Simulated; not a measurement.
# N on a W(111) slab cut from the Fm-3m phase: a line through an energy map, part 2 of 2

Aim: follow the energy of N on a W(111) slab cut from the Fm-3m phase (3 atoms of substrate and one adsorbate in a 1 × 1 cell) along one coordinate, height of N4 above the plane of W3, with the other held at position of N4 along the long diagonal of the hexagonal surface cell, from above W3 = 3.26 Å.

DFT PBEsol, scalar-relativistic, plane waves, PAW. Earlier steps stand in the parts before.

## Step 4: The run at (3.26 Å, 1.65 Å)

Input file input.yaml:

```yaml
crystal:
  lattice:
    - [2.827006923, 0.0, 0.0]
    - [-1.4135034615, 2.448259812, 0.0]
    - [0.0, 0.0, 21.6494001869]
  atoms:
    - { symbol: W, position: [0.6666666667, 0.3333333333, 0.1847626246] }
    - { symbol: W, position: [0.3333333333, 0.6666666667, 0.2921453723] }
    - { symbol: W, position: [0.0, 0.0, 0.39952147] }
    - { symbol: "N", position: [0.6666666667, -0.6666666667, 0.4757360526], spin: 3.0 }
basis:
  ecutwfc: 420
kpoints:
  mp_grid: { grid: [12, 12, 1] }
hamiltonian:
  xc: pbesol
scf:
  occupations: { method: gaussian, width: 0.1 }
output:
  forces: true
  eigenvalues: true
  populations: true
magnetization:
  spin_polarized: true
efield:
  axis: 3
  dipole_correction: true
  ramp_width: 0.04
```

Launch:

```console
dft run input.yaml --threads 1 --pin off --max-ram 3072MiB --backend cpu --events-out ev --progress --plain --runs-dir out
```

Log (excerpt; [...] marks lines left out):

```text
[...]
WARN: the starting moments were not kept: the SCF closed with an absolute magnetisation of 3.5e-5 μB, where they sum to 3 μB in size (1 site). That is at most 0.1 of that sum. Measured as dr2_m measures the in/out step, that magnetisation stands 1.0e-10 eV from none, at or under the [...]
SCF converged after 16 iterations
Magnetization: -0.0000 μB (23.5000 up, 23.5000 down)
Absolute magnetization: 0.0000 μB (∫|ρ↑−ρ↓|, with the PAW one-centre terms)
Spin contamination: 0.0000 ħ² per cell (⟨S²⟩ above its minimum at these occupations)
Per-site moments (μB) at R_I (Å): [(-1.12937523652191e-5, 1.1661403557392913), (-2.1902651767579195e-6, 1.1661403557392913), (-1.294871735083709e-6, 0.9573634801042474), (4.824322251487302e-6, 0.9573634801042474)]
Free energy (F): -31143.423637 eV
[...]
E sigma→0 (E₀):  -31143.412170 eV
Entropy (-TS):   -0.022935 eV (-5.734 meV/atom)
Fermi energy:    3.140501 eV
Dipole field:    D = -0.130226 V/Å  (p = -0.107837 e·Å, saw-weighted, corrected)
Work function:   Φ+ = 8.0417 eV   Φ− = 5.2224 eV
Levels:          The Fermi level and band energies are counted from a zero that moves with the ramp; work functions are not
[...]
--- Forces (eV/Å), atoms counted from 1 ---
  atom   1  W     -0.00000000     0.00000000    -0.18586772
  atom   2  W      0.00000000    -0.00000000     0.34073376
  atom   3  W      0.00000000    -0.00000000     5.54518021
  atom   4  N     -0.00000000    -0.00000000    -5.70005232
[...]
--- Band table (eV; the first three rows and the last of 38) ---
[...]
--- Löwdin populations: 4 sites ---
  site symbol       q [e]    m [muB]
     0      W     13.9228    -0.0000
     1      W     13.8295    -0.0000
     2      W     13.4892    -0.0000
     3      N      5.3579     0.0000
  spilling = 0.008523 (of n_electrons = 47.000000)
```

It took 22 s on 1 thread of Intel Xeon Platinum 8375C at 2.90GHz (Ice Lake), shared host; peak memory 0.49 GiB.

Read from this run: work function 8.04 eV (top face), 5.22 eV (bottom face); dipole along +c -0.108 e·Å per cell.

## Step 5: Point (3.26 Å, 2.07 Å)

Changes to input.yaml since step 4:

```diff
@@ -9,3 +9,3 @@
     - { symbol: W, position: [0.0, 0.0, 0.39952147] }
-    - { symbol: "N", position: [0.6666666667, -0.6666666667, 0.4757360526], spin: 3.0 }
+    - { symbol: "N", position: [0.6666666667, -0.6666666667, 0.4951361282], spin: 3.0 }
 basis:
```

Launch:

```console
dft run input.yaml --threads 1 --pin off --max-ram 3072MiB --backend cpu --events-out ev --progress --plain --runs-dir out
```

Log (excerpt; [...] marks lines left out):

```text
Warning: RAYON_NUM_THREADS=1 ignored (pool sized by the plan → 1); use --threads N
[...]
[... 4 set-up lines as earlier in the session ...]
[...]
Crystal: 4 atoms, lattice volume = 149.841 Å³
Basis set: ecut = 420 eV, 2965 PW (Γ), exchange–correlation on 40×40×300 points (8 copies of the dense FFT grid, shifted against one another)
Bands: 30, of which v1, the nominal top of the filled ones, is band 24 counted from 1 (23 counted from 0)
[... 1 set-up line as earlier in the session ...]
k-points: 19 of 144 (time reversal used)
[...]
Starting moments: Σ|m| = 3 μB on 1 of 4 sites
[...]
SCF iter   1: F=—  HF=-31142.790938 eV  |F-HF|=—  |Δ(HF+E_count)|=         —  Δρ=3.76e-2 (↑3.76e-2 ↓3.35e-2)  dr2=1.10e1  dr2_m=1.21e0  M=1.010 μB ∫|m|=1.594 μB  β_m=0.45  ethr=3.10e-3  p=0.000 e·Å  D=4.64e-7 V/Å  ΔV_dip=-0.00 eV  dr2_dipole=3.76e-1  V_vac-E_F(+/−)=7.52/7.52 eV  ⟨swp⟩=7.4 [...]
WARN: the starting moments were not kept: the SCF closed with an absolute magnetisation of 3.7e-5 μB, where they sum to 3 μB in size (1 site). That is at most 0.1 of that sum. Measured as dr2_m measures the in/out step, that magnetisation stands 1.1e-10 eV from none, at or under the [...]
Per-site moments (μB) at R_I (Å): [(-9.826346356803281e-6, 1.1661403557392913), (-3.305033764377485e-6, 1.1661403557392913), (6.682488354116158e-7, 1.0873807787934417), (4.791559801600464e-6, 1.0873807787934417)]
Free energy (F): -31141.280548 eV
[...]
E sigma→0 (E₀):  -31141.270231 eV
Entropy (-TS):   -0.020632 eV (-5.158 meV/atom)
Fermi energy:    3.346008 eV
Dipole field:    D = -0.114209 V/Å  (p = -0.094574 e·Å, saw-weighted, corrected)
Work function:   Φ+ = 7.6629 eV   Φ− = 5.1903 eV
Levels:          The Fermi level and band energies are counted from a zero that moves with the ramp; work functions are not
[...]
--- Forces (eV/Å), atoms counted from 1 ---
  atom   1  W     -0.00000000     0.00000000    -0.11129417
  atom   2  W      0.00000000    -0.00000000     0.02704080
  atom   3  W      0.00000000    -0.00000000     4.69349244
  atom   4  N     -0.00000000     0.00000000    -4.60923408
[...]
--- Band table (eV; the first three rows and the last of 38) ---
[...]
--- Löwdin populations: 4 sites ---
  site symbol       q [e]    m [muB]
     0      W     13.9232    -0.0000
     1      W     13.8134    -0.0000
     2      W     13.5772     0.0000
     3      N      5.2898     0.0000
  spilling = 0.008435 (of n_electrons = 47.000000)
```

Run time: 23 s. Hardware: 1 thread of Intel Xeon Platinum 8375C at 2.90GHz (Ice Lake), shared host; peak memory 0.49 GiB.

This gives work function 7.66 eV (top face), 5.19 eV (bottom face); dipole along +c -0.095 e·Å per cell.

## Step 6: Grid point (3.26 Å, 2.49 Å)

Changes to input.yaml since step 5:

```diff
@@ -9,3 +9,3 @@
     - { symbol: W, position: [0.0, 0.0, 0.39952147] }
-    - { symbol: "N", position: [0.6666666667, -0.6666666667, 0.4951361282], spin: 3.0 }
+    - { symbol: "N", position: [0.6666666667, -0.6666666667, 0.5145362038], spin: 3.0 }
 basis:
```

Launch:

```console
dft run input.yaml --threads 1 --pin off --max-ram 3072MiB --backend cpu --events-out ev --progress --plain --runs-dir out
```

Log (excerpt; [...] marks lines left out):

```text
[...]
at 3 of the mixer's solves, the last at iteration 13, it left a direction of its history that read negative out of its fit and stepped the other way along it
SCF converged after 25 iterations
Magnetization: 0.8231 μB (23.9115 up, 23.0885 down)
Absolute magnetization: 1.2256 μB (∫|ρ↑−ρ↓|, with the PAW one-centre terms)
Spin contamination: 0.2177 ħ² per cell (⟨S²⟩ above its minimum at these occupations)
Per-site moments (μB) at R_I (Å): [(0.0005669706483896871, 1.1661403557392913), (-0.014634116810797801, 1.1661403557392913), (-0.10596656567817028, 1.1661403557392913), (0.9493325990810351, 1.1661403557392913)]
Free energy (F): -31139.677016 eV
[...]
E sigma→0 (E₀):  -31139.660986 eV
Entropy (-TS):   -0.032060 eV (-8.015 meV/atom)
Fermi energy:    3.452110 eV
Dipole field:    D = -0.102261 V/Å  (p = -0.084680 e·Å, saw-weighted, corrected)
Work function:   Φ+ = 7.4067 eV   Φ− = 5.1928 eV
Levels:          The Fermi level and band energies are counted from a zero that moves with the ramp; work functions are not
[...]
--- Forces (eV/Å), atoms counted from 1 ---
  atom   1  W     -0.00000000     0.00000000    -0.03280183
  atom   2  W     -0.00000000     0.00000000    -0.06251116
  atom   3  W      0.00000000    -0.00000000     2.93736544
  atom   4  N     -0.00000000     0.00000000    -2.84205696
[...]
--- Band table (eV; the first three rows and the last of 38) ---
[...]
--- Löwdin populations: 4 sites ---
  site symbol       q [e]    m [muB]
     0      W     13.9202     0.0114
     1      W     13.8008    -0.0228
     2      W     13.6674    -0.1730
     3      N      5.2195     1.0159
  spilling = 0.008343 (of n_electrons = 47.000000)
```

Run time: 31 s. Hardware: 1 thread of Intel Xeon Platinum 8375C at 2.90GHz (Ice Lake), shared host; peak memory 0.48 GiB.

This gives work function 7.41 eV (top face), 5.19 eV (bottom face); dipole along +c -0.085 e·Å per cell.

## Step 7: Grid point (3.26 Å, 2.89 Å)

Changes to input.yaml since step 6:

```diff
@@ -9,3 +9,3 @@
     - { symbol: W, position: [0.0, 0.0, 0.39952147] }
-    - { symbol: "N", position: [0.6666666667, -0.6666666667, 0.5145362038], spin: 3.0 }
+    - { symbol: "N", position: [0.6666666667, -0.6666666667, 0.5330124663], spin: 3.0 }
 basis:
```

Launch:

```console
dft run input.yaml --threads 1 --pin off --max-ram 3072MiB --backend cpu --events-out ev --progress --plain --runs-dir out
```

Log (excerpt; [...] marks lines left out):

```text
[...]
SCF converged after 18 iterations
an eigenvalue changed by more than its tolerance at an iteration that met the thresholds in force, so the SCF went on 2 times, its first undamped step at iteration 14: the last check found none over its tolerance
Magnetization: 2.3778 μB (24.6889 up, 22.3111 down)
Absolute magnetization: 2.7932 μB (∫|ρ↑−ρ↓|, with the PAW one-centre terms)
Spin contamination: 0.3142 ħ² per cell (⟨S²⟩ above its minimum at these occupations)
Per-site moments (μB) at R_I (Å): [(0.022760047874067487, 1.1661403557392913), (0.023095944065545663, 1.1661403557392913), (-0.10263157738977001, 1.1661403557392913), (2.310084624728577, 1.1661403557392913)]
Free energy (F): -31138.963648 eV
[...]
E sigma→0 (E₀):  -31138.950078 eV
Entropy (-TS):   -0.027141 eV (-6.785 meV/atom)
Fermi energy:    3.686996 eV
Dipole field:    D = -0.073938 V/Å  (p = -0.061226 e·Å, saw-weighted, corrected)
Work function:   Φ+ = 6.7615 eV   Φ− = 5.1608 eV
Levels:          The Fermi level and band energies are counted from a zero that moves with the ramp; work functions are not
[...]
--- Forces (eV/Å), atoms counted from 1 ---
  atom   1  W     -0.00000000     0.00000000    -0.03830739
  atom   2  W      0.00000000     0.00000000     0.08239944
  atom   3  W      0.00000000    -0.00000000     1.01953264
  atom   4  N     -0.00000000    -0.00000000    -1.06363121
[...]
--- Band table (eV; the first three rows and the last of 38) ---
[...]
--- Löwdin populations: 4 sites ---
  site symbol       q [e]    m [muB]
     0      W     13.9241     0.0483
     1      W     13.7780     0.0256
     2      W     13.7931    -0.2059
     3      N      5.1284     2.5182
  spilling = 0.008011 (of n_electrons = 47.000000)
```

It took 26 s on 1 thread of Intel Xeon Platinum 8375C at 2.90GHz (Ice Lake), shared host; peak memory 0.49 GiB.

From the log: work function 6.76 eV (top face), 5.16 eV (bottom face); dipole along +c -0.061 e·Å per cell.

## Step 8: The run at (3.26 Å, 3.39 Å)

Changes to input.yaml since step 7:

```diff
@@ -9,3 +9,3 @@
     - { symbol: W, position: [0.0, 0.0, 0.39952147] }
-    - { symbol: "N", position: [0.6666666667, -0.6666666667, 0.5330124663], spin: 3.0 }
+    - { symbol: "N", position: [0.6666666667, -0.6666666667, 0.5561077943], spin: 3.0 }
 basis:
```

Launch:

```console
dft run input.yaml --threads 1 --pin off --max-ram 3072MiB --backend cpu --events-out ev --progress --plain --runs-dir out
```

Log (excerpt; [...] marks lines left out):

```text
Warning: RAYON_NUM_THREADS=1 ignored (pool sized by the plan → 1); use --threads N
[...]
[... 4 set-up lines as earlier in the session ...]
[...]
Crystal: 4 atoms, lattice volume = 149.841 Å³
Basis set: ecut = 420 eV, 2965 PW (Γ), exchange–correlation on 40×40×300 points (8 copies of the dense FFT grid, shifted against one another)
Bands: 30, of which v1, the nominal top of the filled ones, is band 24 counted from 1 (23 counted from 0)
[... 1 set-up line as earlier in the session ...]
k-points: 19 of 144 (time reversal used)
[...]
Starting moments: Σ|m| = 3 μB on 1 of 4 sites
[...]
Free energy (F): -31138.652838 eV
[...]
E sigma→0 (E₀):  -31138.641510 eV
Entropy (-TS):   -0.022656 eV (-5.664 meV/atom)
Fermi energy:    3.863099 eV
Dipole field:    D = -0.053464 V/Å  (p = -0.044272 e·Å, saw-weighted, corrected)
Work function:   Φ+ = 6.3097 eV   Φ− = 5.1523 eV
Levels:          The Fermi level and band energies are counted from a zero that moves with the ramp; work functions are not
[...]
--- Forces (eV/Å), atoms counted from 1 ---
  atom   1  W     -0.00000000     0.00000000    -0.05228675
  atom   2  W      0.00000000     0.00000000     0.06546295
  atom   3  W      0.00000000    -0.00000000     0.34054999
  atom   4  N     -0.00000000    -0.00000000    -0.35376208
[...]
--- Band table (eV; the first three rows and the last of 38) ---
[...]
--- Löwdin populations: 4 sites ---
  site symbol       q [e]    m [muB]
     0      W     13.9243     0.0656
     1      W     13.7774     0.0167
     2      W     13.8710    -0.0770
     3      N      5.0630     2.8696
  spilling = 0.007752 (of n_electrons = 47.000000)
```

Wall time 17 s (1 thread of Intel Xeon Platinum 8375C at 2.90GHz (Ice Lake), shared host); peak memory 0.49 GiB.

From the log: work function 6.31 eV (top face), 5.15 eV (bottom face); dipole along +c -0.044 e·Å per cell.

## Step 9: Point (3.26 Å, 4.09 Å)

Changes to input.yaml since step 8:

```diff
@@ -9,3 +9,3 @@
     - { symbol: W, position: [0.0, 0.0, 0.39952147] }
-    - { symbol: "N", position: [0.6666666667, -0.6666666667, 0.5561077943], spin: 3.0 }
+    - { symbol: "N", position: [0.6666666667, -0.6666666667, 0.5884412537], spin: 3.0 }
 basis:
```

Launch:

```console
dft run input.yaml --threads 1 --pin off --max-ram 3072MiB --backend cpu --events-out ev --progress --plain --runs-dir out
```

Log (excerpt; [...] marks lines left out):

```text
[...]
SCF converged after 13 iterations
Magnetization: 2.9588 μB (24.9794 up, 22.0206 down)
Absolute magnetization: 3.0380 μB (∫|ρ↑−ρ↓|, with the PAW one-centre terms)
Spin contamination: 0.1030 ħ² per cell (⟨S²⟩ above its minimum at these occupations)
Per-site moments (μB) at R_I (Å): [(0.015581052476468552, 1.1661403557392913), (0.0014785618490950315, 1.1661403557392913), (-0.005759519443427832, 1.1661403557392913), (2.6967746268533275, 1.1661403557392913)]
Free energy (F): -31138.514795 eV
[...]
E sigma→0 (E₀):  -31138.504495 eV
Entropy (-TS):   -0.020600 eV (-5.150 meV/atom)
Fermi energy:    3.971915 eV
Dipole field:    D = -0.045709 V/Å  (p = -0.037850 e·Å, saw-weighted, corrected)
Work function:   Φ+ = 6.0688 eV   Φ− = 5.0792 eV
Levels:          The Fermi level and band energies are counted from a zero that moves with the ramp; work functions are not
[...]
--- Forces (eV/Å), atoms counted from 1 ---
  atom   1  W      0.00000000     0.00000000    -0.02017903
  atom   2  W      0.00000000     0.00000000     0.03146707
  atom   3  W      0.00000000    -0.00000000     0.08309381
  atom   4  N     -0.00000000    -0.00000000    -0.09438959
[...]
--- Band table (eV; the first three rows and the last of 38) ---
[...]
--- Löwdin populations: 4 sites ---
  site symbol       q [e]    m [muB]
     0      W     13.9300     0.0299
     1      W     13.7791     0.0012
     2      W     13.9083    -0.0295
     3      N      5.0256     2.9600
  spilling = 0.007596 (of n_electrons = 47.000000)
```

Wall time 18 s (1 thread of Intel Xeon Platinum 8375C at 2.90GHz (Ice Lake), shared host); peak memory 0.48 GiB.

Read from this run: work function 6.07 eV (top face), 5.08 eV (bottom face); dipole along +c -0.038 e·Å per cell.

## Step 10: What came out

What follows sums up all 2 parts.

```
height of N4 above the plane of W3 (Å)  step  energy (eV)  slope (eV per Å)  magnetic moment (μB per cell)  work function of the top face (eV)  dipole moment (e·Å)
                                  1.23     3          0.0              2.79                           0.00                                6.96               −0.062
                                  1.65     4          2.0              5.70                           0.00                                8.04               −0.108
                                  2.07     5          4.2              4.61                           0.00                                7.66               −0.095
                                  2.49     6          5.8              2.84                           0.82                                7.41               −0.085
                                  2.89     7          6.5              1.06                           2.38                                6.76               −0.061
                                  3.39     8          6.8              0.35                           2.87                                6.31               −0.044
                                  4.09     9          7.0              0.09                           2.96                                6.07               −0.038
```

Energies count from the lowest point of the line. Slopes come from the forces (and the stress, where the cell changes), not from differences of energies.

The energy is lowest at the end of the line, 1.23 Å, so the minimum along this coordinate may lie outside the range. The highest point computed, at 4.09 Å, lies 7.0 eV above the lowest. This is one cut through a surface in two coordinates; it holds the lowest point sampled, which need not be a minimum. The host is rigid and the atom is kept to this plane, so wells and barriers of the map are not those of diffusion. Spin-orbit coupling is left out for W.
